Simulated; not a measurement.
**AlGePH (quartet): geometry optimisation**

Where does this start of AlGePH (quartet) end when it is relaxed?

Method: UKS PBE0/def2-TZVP; program: unnamed code, Gaussian basis.

**1. The system as given**

4 atoms, charge 0, spin multiplicity 4.

Atoms are counted from 1 here; the program's logs count them from 0.

Bond lengths: Ge1–Al2 2.382 Å, Ge1–H4 1.697 Å, Al2–P3 2.211 Å. Angles: Al2–Ge1–H4 67.4°, Ge1–Al2–P3 177.6°.

The start was built by rule and, where that kept it together, relaxed with GFN2-xTB. Sticks and bond lists go by distance. No spin-orbit coupling is included. 

**2. Relaxation**

in.yaml

```yaml
crystal:
  periodic: [false, false, false]
  atoms:
    - {symbol: Ge, position_ang: [-1.815062, -0.689955, -0.004889]}
    - {symbol: Al, position_ang: [0.532213, -0.281816, -0.001605]}
    - {symbol: P, position_ang: [2.724319, 0.006195, 0.000921]}
    - {symbol: H, position_ang: [-1.441469, 0.965576, 0.005573]}
basis:
  gaussian: {orbitals: def2-TZVP}
magnetization: {spin_polarized: true, initial_magnetization: 3}
hamiltonian: {xc: pbe0}
relax: {f_tol: 0.004, max_steps: 80}
```

Launch:

```console
> dft run in.yaml --threads 1 --pin off --events-out ev --progress --plain --max-ram 2176MiB
```

Output:

```text
Functional definition: PBE0
  name "PBE0"
  cite "Adamo & Barone, J. Chem. Phys. 110, 6158 (1999) doi:10.1063/1.478522"
  cite "Perdew, Burke & Ernzerhof, Phys. Rev. Lett. 77, 3865 (1996) doi:10.1103/PhysRevLett.77.3865"
  parent pbe
  parameter a = 0.25
  parameter kappa = 0.804
  parameter beta = 0.06672455060314922
  exchange = (1 - a)*pbe_x(kappa = kappa, mu = beta*pi^2/3) + a*exact_x
  correlation = pbe_c(beta = beta)
1006 factors; their error is unknown
mean field evaluation 1: about -72402.9458 eV, gradient 1.1e1 eV
mean field evaluation 2: about -72403.1758 eV, gradient 7.5e0 eV
mean field evaluation 4: about -72403.6447 eV, gradient 9.4e-1 eV
mean field evaluation 8: about -72403.6540 eV, gradient 9.5e-2 eV
mean field evaluation 16: about -72403.9505 eV, gradient 1.6e-3 eV
mean field evaluation 32: about -72403.5719 eV, gradient 4.1e0 eV
mean field -72403.95053058 eV, -2660.7961048384 hartree, gradient 1.5e-5 eV, S^2 3.764458; 4 other end points of the search recorded, 0 dependent functions left out
the calculation of the forces begins
reference -72403.95055649 eV, -2660.7961057907 hartree; 32, 29 occupied and 96, 99 virtual orbitals, 1006 factors
relax step   1: F+E_penalty+E_count = -72403.95053058 eV  Δ(F+E_penalty+E_count) = +0.000e0 eV  max|allowed force component| = 1.813e0 eV/Å  Δτ_max = 0.0000 Å  (97 SCF iters, accepted)
these checks for a lower state are left out or cut short: starts, cluster_reference, orbital_swaps, neighbouring_geometries, increment
1006 factors; their error is unknown
mean field -72404.10828367 eV, -2660.8019021577 hartree, gradient 1.7e-5 eV, S^2 3.764777; 0 other end points of the search recorded, 0 dependent functions left out
the calculation of the forces begins
reference -72404.10830944 eV, -2660.8019031046 hartree; 32, 29 occupied and 96, 99 virtual orbitals, 1006 factors
relax step   2: F+E_penalty+E_count = -72404.10828367 eV  Δ(F+E_penalty+E_count) = -1.578e-1 eV  max|allowed force component| = 5.694e-1 eV/Å  Δτ_max = 0.1612 Å  (45 SCF iters, accepted)
these checks for a lower state are left out or cut short: starts, cluster_reference, orbital_swaps, neighbouring_geometries, increment
1006 factors; their error is unknown
mean field -72404.16712904 eV, -2660.8040646851 hartree, gradient 1.6e-5 eV, S^2 3.764240; 0 other end points of the search recorded, 0 dependent functions left out
the calculation of the forces begins
reference -72404.16715485 eV, -2660.8040656334 hartree; 32, 29 occupied and 96, 99 virtual orbitals, 1006 factors
relax step   3: F+E_penalty+E_count = -72404.16712904 eV  Δ(F+E_penalty+E_count) = -5.885e-2 eV  max|allowed force component| = 2.162e-1 eV/Å  Δτ_max = 0.1493 Å  (48 SCF iters, accepted)
these checks for a lower state are left out or cut short: starts, cluster_reference, orbital_swaps, neighbouring_geometries, increment
1006 factors; their error is unknown
mean field evaluation 64: about -72404.1902 eV, gradient 1.3e-4 eV
mean field -72404.19015484 eV, -2660.8049108678 hartree, gradient 1.3e-5 eV, S^2 3.764094; 0 other end points of the search recorded, 0 dependent functions left out
the calculation of the forces begins
reference -72404.19018092 eV, -2660.8049118261 hartree; 32, 29 occupied and 96, 99 virtual orbitals, 1006 factors
relax step   4: F+E_penalty+E_count = -72404.19015484 eV  Δ(F+E_penalty+E_count) = -2.303e-2 eV  max|allowed force component| = 2.881e-1 eV/Å  Δτ_max = 0.1762 Å  (50 SCF iters, accepted)
these checks for a lower state are left out or cut short: starts, cluster_reference, orbital_swaps, neighbouring_geometries, increment
1006 factors; their error is unknown
mean field -72404.19703054 eV, -2660.8051635449 hartree, gradient 1.2e-5 eV, S^2 3.764107; 0 other end points of the search recorded, 0 dependent functions left out
the calculation of the forces begins
reference -72404.19705658 eV, -2660.8051645017 hartree; 32, 29 occupied and 96, 99 virtual orbitals, 1006 factors
relax step   5: F+E_penalty+E_count = -72404.19703054 eV  Δ(F+E_penalty+E_count) = -6.876e-3 eV  max|allowed force component| = 4.663e-2 eV/Å  Δτ_max = 0.0183 Å  (41 SCF iters, accepted)
these checks for a lower state are left out or cut short: starts, cluster_reference, orbital_swaps, neighbouring_geometries, increment
1006 factors; their error is unknown
mean field -72404.19720748 eV, -2660.8051700472 hartree, gradient 1.4e-5 eV, S^2 3.764194; 0 other end points of the search recorded, 0 dependent functions left out
the calculation of the forces begins
reference -72404.19723351 eV, -2660.8051710039 hartree; 32, 29 occupied and 96, 99 virtual orbitals, 1006 factors
relax step   6: F+E_penalty+E_count = -72404.19720748 eV  Δ(F+E_penalty+E_count) = -1.769e-4 eV  max|allowed force component| = 7.249e-3 eV/Å  Δτ_max = 0.0072 Å  (41 SCF iters, accepted)
these checks for a lower state are left out or cut short: starts, cluster_reference, orbital_swaps, neighbouring_geometries, increment
1006 factors; their error is unknown
mean field -72404.19721465 eV, -2660.8051703107 hartree, gradient 3.2e-5 eV, S^2 3.764205; 0 other end points of the search recorded, 0 dependent functions left out
the calculation of the forces begins
reference -72404.19724068 eV, -2660.8051712673 hartree; 32, 29 occupied and 96, 99 virtual orbitals, 1006 factors
relax step   7: F+E_penalty+E_count = -72404.19721465 eV  Δ(F+E_penalty+E_count) = -7.171e-6 eV  max|allowed force component| = 1.330e-3 eV/Å  Δτ_max = 0.0009 Å  (34 SCF iters, accepted)
1006 factors; their error is unknown
mean field evaluation 96: about -72403.9015 eV, gradient 8.2e-2 eV
mean field -72404.19721465 eV, -2660.8051703107 hartree, gradient 3.2e-5 eV, S^2 3.764205; 5 other end points of the search recorded, 0 dependent functions left out
the calculation of the forces begins
reference -72404.19724068 eV, -2660.8051712673 hartree; 32, 29 occupied and 96, 99 virtual orbitals, 1006 factors
Total energy: -72404.19724068 eV, -2660.8051712673 hartree
Atom 0 at    -1.990516    -0.579651    -0.004265 Å, force    -0.000135    -0.000875    -0.000006 eV/Å
Atom 1 at     0.375078    -0.509726    -0.003068 Å, force     0.000429    -0.000317    -0.000002 eV/Å
Atom 2 at     2.599170     0.260590     0.002465 Å, force    -0.000592    -0.000138    -0.000001 eV/Å
Atom 3 at    -0.983730     0.828787     0.004869 Å, force     0.000298     0.001330     0.000008 eV/Å
Dipole moment:     0.186698    -0.062158    -0.000329 e Å
```

Run time: 61 s. Hardware: 1 thread of Intel Xeon Platinum 8375C at 2.90GHz, shared host; peak memory 0.39 GiB.

Energy and force along the way:

| step | energy from step 1 (eV) | largest force component (eV/Å) |
| --- | --- | --- |
| 1 | 0.0000 | 1.8127 |
| 2 | -0.1578 | 0.5694 |
| 3 | -0.2166 | 0.2162 |
| 4 | -0.2396 | 0.2881 |
| 5 | -0.2465 | 0.0466 |
| 6 | -0.2467 | 0.0072 |
| 7 | -0.2467 | 0.0013 |

Bond lengths before and after, largest changes first:

| bond | before (Å) | after (Å) | change (Å) |
| --- | --- | --- | --- |
| Al2–H4 | 2.335 | 1.907 | -0.427 |
| Al2–P3 | 2.211 | 2.354 | +0.143 |
| Ge1–H4 | 1.697 | 1.731 | +0.034 |
| Ge1–Al2 | 2.382 | 2.367 | -0.016 |

Mulliken charges at the end point, from the report:

| atom | value (e) |
| --- | --- |
| Ge1 | -0.13 |
| Al2 | 0.27 |
| P3 | -0.14 |
| H4 | 0.00 |

At the end: Bond lengths: Ge1–Al2 2.367 Å, Ge1–H4 1.731 Å, Al2–P3 2.354 Å, Al2–H4 1.907 Å. Angles: Al2–Ge1–H4 52.7°, Ge1–Al2–P3 162.6°, Ge1–Al2–H4 46.3°, P3–Al2–H4 116.3°, Ge1–H4–Al2 81.0°.

**3. Summary of results**

```
                  quantity           value
                     steps               7
             energy gained        0.247 eV
shift from the start (rms)         0.327 Å
              total energy  -72404.1972 eV
             dipole moment          0.95 D
                      ⟨S²⟩           3.764
```

What this shows: By distance, Al2–H4 formed. Al2–H4 went from 2.335 to 1.907 Å. No vibrations were run, so this is a stationary point, not a proven minimum, and this spin need not be the ground state's.
